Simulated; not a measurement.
# Al (Fm-3m): check of PAW against all-electron LAPW in Python

How well does PAW follow the all-electron answer for Al (Fm-3m)? Wanted for Al (Fm-3m): a check of PAW against all-electron LAPW.

All numbers are computed with an electronic-structure code, driven from Python. The levels of theory stand in the script.

## (1) Starting point

The structure is cubic, space group Fm-3m (No. 225). The conventional cell has a = 4.050 Å, b = 4.050 Å, c = 4.050 Å, α = 90.00°, β = 90.00°, γ = 90.00°. Al (site symmetry m-3m) has 12 Al at 2.86 Å as nearest neighbours.

The script holds or builds the structure itself.

## (2) The script

The input, al.py:

```python
"""Checking the PAW result for Al with LAPW."""

import dft
import numpy as np
from tabulate import tabulate

MESH = (12, 12, 12)
SMEARING = "fermi_dirac"


def count_gap(report):
    # lowest empty less highest filled band, counting bands; zero where they overlap
    return max(report.get("gap_by_band_count_ev") or 0.0, 0.0)

xtal = (
    dft.Lattice.from_parameters(2.863507, 2.863507, 2.863507, alpha=60.0, beta=60.0, gamma=60.0)
    .atom("Al", (0.0, 0.0, 0.0))
)

base = (
    xtal.calculation()
    .functional(dft.Functional.PBESOL)
    .kpoints(*MESH)
    .occupations(SMEARING)
    .stress()
    .forces()
    .band_table()
)
variants = {
    "PAW": base.pseudopotentials("paw"),
    "LAPW": base.pseudopotentials("all_electron", lapw=True),
}
# totals differ by the cores that each treatment holds, so compare what does not depend on them
rows = []
for label, variant in variants.items():
    rep = variant.run(threads=1).report
    levels = np.array(rep["eigenvalues_ev"][0]) - rep["fermi_energy_ev"]
    print(label, "levels at the first k-point near E_F:", np.round(levels[np.abs(levels) < 5], 3))
    rows.append((label, rep["n_electrons"], np.trace(rep["stress_gpa"]) / 3, count_gap(rep)))
print(tabulate(rows, headers=["treatment", "electrons in bands", "P GPa", "gap by band count eV"], floatfmt=".4f", tablefmt="simple"))
```

## (3) What the engine is handed

The engine receives this input (first run):

```yaml
crystal:
  lattice:
    a: 2.863507
    b: 2.863507
    c: 2.863507
    alpha: 60.0
    beta: 60.0
    gamma: 60.0
  atoms:
    - { symbol: Al, position: [0.0, 0.0, 0.0] }
kpoints:
  mp_grid:
    grid: [12, 12, 12]
hamiltonian:
  xc: pbesol
  pseudopotentials:
    kind: paw
scf:
  occupations:
    method: fermi_dirac
output:
  forces: true
  stress: true
  eigenvalues: true
```

## (4) Running it

Command:

```
$ python al.py
```

Output:

```text
DeckWarning: basis.ecutwfc = 420 eV, auto-derived from the records' recommended cutoffs: set by Al (normal level)
PAW levels at the first k-point near E_F: []
LAPW levels at the first k-point near E_F: []
treatment      electrons in bands    P GPa    gap by band count eV
-----------  --------------------  -------  ----------------------
PAW                        3.0000  -1.8698                  0.0000
LAPW                      11.0000  -1.8676                  0.0000
```

(Warnings from the package without file and line.)

It took 3.6 s on 1 thread of Arm Neoverse V1, shared host; peak memory 0.36 GiB.

## (5) What changed from run to run

The engine's inputs for the other runs:

Run 2, against run 1:

```diff
@@ -17 +17,2 @@
-    kind: paw
+    kind: all_electron
+    lapw: {}
```

## (6) What each run gave

One row for each of the 2 runs:

| run | potentials | energy (eV/atom) | pressure (GPa) | SCF cycles | CPU time (s) |
| --- | --- | --- | --- | --- | --- |
| 1 | paw | -524.5595 | -1.87 | 6 | 0.6 |
| 2 | all_electron | -6594.5900 | -1.87 | 5 | 2.4 |

Energies are free energies F = E - TS of the smeared occupations. Totals under unlike functionals or potentials can't be compared directly.

## (7) Summary of results

```
              quantity     value
         runs compared         2
difference in pressure  0.00 GPa
```

PAW gives -1.870 GPa and LAPW -1.868 GPa, 0.002 GPa apart. They took 0.6 and 2.4 s of processor time. Reading the output:
- For a metal this k-point mesh is coarse: on a finer one energies can move by several to tens of meV an atom and pressures by half a GPa or more, differences at one mesh by less.
- Pressure is positive in compression; the treatments may keep other shells as core, so totals and counts of electrons can differ.
